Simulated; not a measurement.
# GeCF (quartet): one geometry, many settings, part 2 of 2

Gaussian basis; the settings change from run to run. The steps go on from the part before.

## Step 9: BCCD/6-31G

Contents of in.yaml:

```yaml
crystal:
  periodic: [false, false, false]
  atoms:
    - {symbol: C, position_ang: [0.000000, -1.003813, 1.529108]}
    - {symbol: Ge, position_ang: [0.000000, 0.345191, 0.093628]}
    - {symbol: F, position_ang: [0.000000, -0.685225, -1.324681]}
basis:
  gaussian: {orbitals: 6-31G}
magnetization: {spin_polarized: false, initial_magnetization: 3}
hamiltonian: {xc: {name: B3LYP}}
correlation: {method: bccd, electrons: outside_noble_gas, diis_vectors: 1}
accuracy: high
output: {forces: true}
```

The run is started by

```sh
$ dft run in.yaml --threads 1 --pin off --events-out ev --progress --plain --max-ram 2393MiB
```

What it wrote:

```text
Functional definition: B3LYP
  name "B3LYP"
  cite "Stephens, Devlin, Chabalowski & Frisch, J. Phys. Chem. 98, 11623 (1994) doi:10.1021/j100096a001"
  cite "Becke, Phys. Rev. A 38, 3098 (1988) doi:10.1103/PhysRevA.38.3098"
  cite "Lee, Yang & Parr, Phys. Rev. B 37, 785 (1988) doi:10.1103/PhysRevB.37.785"
  cite "Vosko, Wilk & Nusair, Can. J. Phys. 58, 1200 (1980) doi:10.1139/p80-159"
  parameter a0 = 0.2
  parameter ax = 0.72
  parameter ac = 0.81
  exchange = (1 - a0 - ax)*slater_x + ax*b88_x + a0*exact_x
  correlation = (1 - ac)*vwn_rpa_c + ac*lyp_c
855 factors; integrals over basis functions are off by at most 3.6e-9 eV
mean field evaluation 1: about -60254.9482 eV, gradient 3.8e1 eV
mean field evaluation 2: about -60254.9734 eV, gradient 3.7e1 eV
mean field evaluation 4: about -60258.0389 eV, gradient 6.8e0 eV
mean field evaluation 8: about -60258.2291 eV, gradient 7.1e-1 eV
mean field evaluation 16: about -60258.2382 eV, gradient 2.1e-4 eV
mean field -60258.23819857 eV, -2214.4494092964 hartree, gradient 3.9e-8 eV, S^2 3.750000; 0 other end points of the search recorded, 0 dependent functions left out
mean field evaluation 32: about -60196.7562 eV, gradient 1.8e0 eV
16 core orbitals not correlated: weight in the atoms' cores, before any rotation towards them, 0.875 or more for the frozen orbitals, at most 0.122 for the correlated occupied ones
reference -60195.86009731 eV, -2212.1570563566 hartree; 9, 6 occupied and 22, 25 virtual orbitals, 855 factors
second order -6.39095712 eV of doubles, -0.62133669 eV of singles
cycle   1  -6.39805485 eV  change    6.0e-1 eV  update   1.4e-1
cycle   2  -6.77382616 eV  change   -3.8e-1 eV  update   8.0e-2
cycle   3  -6.84248602 eV  change   -6.9e-2 eV  update   2.2e-2
cycle   4  -6.88463406 eV  change   -4.2e-2 eV  update   1.2e-2
cycle   5  -6.88632355 eV  change   -1.7e-3 eV  update   7.4e-3
cycle   6  -6.89350417 eV  change   -7.2e-3 eV  update   5.0e-3
cycle   7  -6.89113094 eV  change    2.4e-3 eV  update   3.5e-3
cycle   8  -6.89407753 eV  change   -2.9e-3 eV  update   2.7e-3
cycle   9  -6.89159306 eV  change    2.5e-3 eV  update   2.0e-3
cycle  10  -6.89380007 eV  change   -2.2e-3 eV  update   1.4e-3
cycle  11  -6.89264314 eV  change    1.2e-3 eV  update   1.1e-3
cycle  12  -6.89330553 eV  change   -6.6e-4 eV  update   8.7e-4
cycle  13  -6.89239004 eV  change    9.2e-4 eV  update   6.8e-4
cycle  14  -6.89312024 eV  change   -7.3e-4 eV  update   5.1e-4
cycle  15  -6.89262725 eV  change    4.9e-4 eV  update   3.9e-4
cycle  16  -6.89283844 eV  change   -2.1e-4 eV  update   3.1e-4
cycle  17  -6.89252252 eV  change    3.2e-4 eV  update   2.5e-4
cycle  18  -6.89277606 eV  change   -2.5e-4 eV  update   1.9e-4
cycle  19  -6.89256984 eV  change    2.1e-4 eV  update   1.4e-4
cycle  20  -6.89265087 eV  change   -8.1e-5 eV  update   1.1e-4
cycle  21  -6.89254565 eV  change    1.1e-4 eV  update   9.2e-5
cycle  22  -6.89263156 eV  change   -8.6e-5 eV  update   7.1e-5
cycle  23  -6.89254772 eV  change    8.4e-5 eV  update   5.3e-5
cycle  24  -6.89258183 eV  change   -3.4e-5 eV  update   4.2e-5
cycle  25  -6.89254684 eV  change    3.5e-5 eV  update   3.4e-5
cycle  26  -6.89257518 eV  change   -2.8e-5 eV  update   2.7e-5
cycle  27  -6.89254180 eV  change    3.3e-5 eV  update   2.0e-5
cycle  28  -6.89255654 eV  change   -1.5e-5 eV  update   1.6e-5
cycle  29  -6.89254472 eV  change    1.2e-5 eV  update   1.2e-5
cycle  30  -6.89255363 eV  change   -8.9e-6 eV  update   9.9e-6
cycle  31  -6.89254106 eV  change    1.3e-5 eV  update   7.3e-6
cycle  32  -6.89254728 eV  change   -6.2e-6 eV  update   5.7e-6
cycle  33  -6.89254304 eV  change    4.2e-6 eV  update   4.5e-6
cycle  34  -6.89254579 eV  change   -2.8e-6 eV  update   3.7e-6
cycle  35  -6.89254110 eV  change    4.7e-6 eV  update   2.7e-6
cycle  36  -6.89254374 eV  change   -2.6e-6 eV  update   2.1e-6
cycle  37  -6.89254203 eV  change    1.7e-6 eV  update   1.7e-6
cycle  38  -6.89254303 eV  change   -1.0e-6 eV  update   1.3e-6
cycle  39  -6.89254132 eV  change    1.7e-6 eV  update   1.0e-6
cycle  40  -6.89254237 eV  change   -1.0e-6 eV  update   7.8e-7
cycle  41  -6.89254173 eV  change    6.4e-7 eV  update   6.2e-7
cycle  42  -6.89254201 eV  change   -2.8e-7 eV  update   5.0e-7
cycle  43  -6.89254138 eV  change    6.2e-7 eV  update   3.9e-7
cycle  44  -6.89254181 eV  change   -4.2e-7 eV  update   3.1e-7
cycle  45  -6.89254149 eV  change    3.2e-7 eV  update   2.3e-7
cycle  46  -6.89254162 eV  change   -1.4e-7 eV  update   1.8e-7
cycle  47  -6.89254139 eV  change    2.3e-7 eV  update   1.5e-7
cycle  48  -6.89254149 eV  change   -9.9e-8 eV  update   1.1e-7
cycle  49  -6.89254142 eV  change    6.9e-8 eV  update   9.4e-8
cycle  50  -6.89254149 eV  change   -7.2e-8 eV  update   7.5e-8
cycle  51  -6.89254144 eV  change    5.3e-8 eV  update   6.5e-8
cycle  52  -6.89254117 eV  change    2.7e-7 eV  update   1.1e-7
cycle  53  -6.89254119 eV  change   -1.9e-8 eV  update   4.5e-8
cycle  54  -6.89254115 eV  change    4.3e-8 eV  update   2.8e-8
cycle  55  -6.89254117 eV  change   -2.2e-8 eV  update   2.0e-8
cycle  56  -6.89254115 eV  change    2.0e-8 eV  update   1.5e-8
cycle  57  -6.89254116 eV  change   -1.0e-8 eV  update   1.2e-8
cycle  58  -6.89254115 eV  change    1.2e-8 eV  update   9.4e-9
cycle  59  -6.89254116 eV  change   -8.0e-9 eV  update   7.3e-9
cycle  60  -6.89254115 eV  change    7.5e-9 eV  update   5.7e-9
cycle  61  -6.89254115 eV  change   -3.9e-9 eV  update   4.5e-9
cycle  62  -6.89254115 eV  change    4.6e-9 eV  update   3.6e-9
cycle  63  -6.89254115 eV  change   -3.0e-9 eV  update   2.8e-9
cycle  64  -6.89254115 eV  change    3.0e-9 eV  update   2.2e-9
cycle  65  -6.89254115 eV  change   -1.6e-9 eV  update   1.8e-9
the calculation of the forces begins
Total energy: -60202.75263846 eV, -2212.4103525719 hartree
Atom 0 at     0.000000    -1.003813     1.529108 Å, force     0.000000    -0.549433     0.475548 eV/Å
Atom 1 at     0.000000     0.345191     0.093628 Å, force    -0.000000     1.244504     0.338337 eV/Å
Atom 2 at     0.000000    -0.685225    -1.324681 Å, force    -0.000000    -0.695071    -0.813885 eV/Å
Dipole moment:    -0.000000     0.426516     0.245758 e Å
```

Wall time 14 s (1 thread of AMD EPYC 9R14, shared host); peak memory 0.26 GiB.

From the report: correlation -6.8925 eV; largest double amplitude 0.09.

## Step 10: MP2 on UHF/cc-pVDZ

Contents of in.yaml:

```yaml
crystal:
  periodic: [false, false, false]
  atoms:
    - {symbol: C, position_ang: [0.000000, -1.003813, 1.529108]}
    - {symbol: Ge, position_ang: [0.000000, 0.345191, 0.093628]}
    - {symbol: F, position_ang: [0.000000, -0.685225, -1.324681]}
basis:
  gaussian: {orbitals: cc-pVDZ}
magnetization: {spin_polarized: true, initial_magnetization: 3}
hamiltonian: {pseudopotentials: {relativity: none}}
correlation: {method: mp2, electrons: valence}
output: {forces: true}
```

The command is unchanged.

What it wrote:

```text
Functional definition: HF
  name "HF"
  cite "Fock, Z. Phys. 61, 126 (1930) doi:10.1007/BF01340294"
  parent pbe
  exchange = exact_x
  correlation = 0
592 factors; integrals over basis functions are off by at most 7.1e-4 eV
mean field evaluation 1: about -60203.6389 eV, gradient 1.8e1 eV
mean field evaluation 2: about -60203.6843 eV, gradient 1.8e1 eV
mean field evaluation 4: about -60205.6847 eV, gradient 3.0e0 eV
mean field evaluation 8: about -60206.1015 eV, gradient 7.4e-1 eV
mean field evaluation 16: about -60206.1366 eV, gradient 4.7e-6 eV
mean field -60206.13656354 eV, -2212.5347095251 hartree, gradient 4.7e-6 eV, S^2 3.760047; 2 other end points of the search recorded, 0 dependent functions left out
11 core orbitals not correlated: weight in the atoms' cores, before any rotation towards them, 1.000 or more for the frozen orbitals, at most 0.000 for the correlated occupied ones
reference -60206.13656354 eV, -2212.5347095251 hartree; 14, 11 occupied and 30, 33 virtual orbitals, 592 factors
second order -9.14274729 eV of doubles, -0.00000000 eV of singles
the calculation of the forces begins
Total energy: -60215.27931083 eV, -2212.8706992908 hartree
Atom 0 at     0.000000    -1.003813     1.529108 Å, force     0.000000    -0.243269     0.230578 eV/Å
Atom 1 at     0.000000     0.345191     0.093628 Å, force    -0.000000     0.519672     0.112844 eV/Å
Atom 2 at     0.000000    -0.685225    -1.324681 Å, force    -0.000000    -0.276403    -0.343422 eV/Å
Dipole moment:     0.000000     0.406690     0.078586 e Å
```

It took 2.3 s on 1 thread of AMD EPYC 9R14, shared host.

From the report: ⟨S²⟩ of the determinant 3.760 (pure quartet: 3.75).

## Step 11: The runs in one table

Where basis and cores are those of an earlier UCCSDT(Q)/cc-pVDZ run (-60215.9599 eV), and the state is the same kind, the miss against it is given. † marks a result that the program doubts.

```csv
level,correlated,functions,energy (eV),from UCCSDT(Q) (meV),time
MP2 on UHF/cc-pVDZ,valence,55,-60215.2793,,1.7 s
CCSD on ROHF/6-31G,valence,47,-60206.8449,,4.2 s
"MRCISD+Q(7,6)/STO-3G †",outside noble gas,28,-59514.3562,,1.8 s
CCSD(T) on UHF/cc-pVDZ,valence,55,-60216.3619,,7 s
CCSD(T) on ROHF/cc-pVDZ (beside a point charge),valence,55,-60216.7613,,8.5 s
CCSD on ROHF/cc-pVDZ,outside noble gas,55,-60215.6266,333.3,2.9 s
"CASSCF(3,6)/STO-3G",,28,-59511.9727,,0.33 s
BCCD/6-31G (on B3LYP orbitals),outside noble gas,47,-60202.7526,,14 s
MP2 on UHF/cc-pVDZ,valence,55,-60215.2793,,2.3 s
```

## Step 12: What came out

The summary covers parts 1 to 2.

| quantity | value |
| --- | --- |
| runs | 9 |
| quickest | CASSCF(3,6)/STO-3G, 0.33 s |
| slowest | BCCD/6-31G (on B3LYP orbitals), 14 s |

What this shows: Total energies in different bases, with other cores or another treatment of relativity can't be set against each other. BCCD/6-31G (on B3LYP orbitals) took 43 times as long as CASSCF(3,6)/STO-3G; the jobs differ in more than the method.
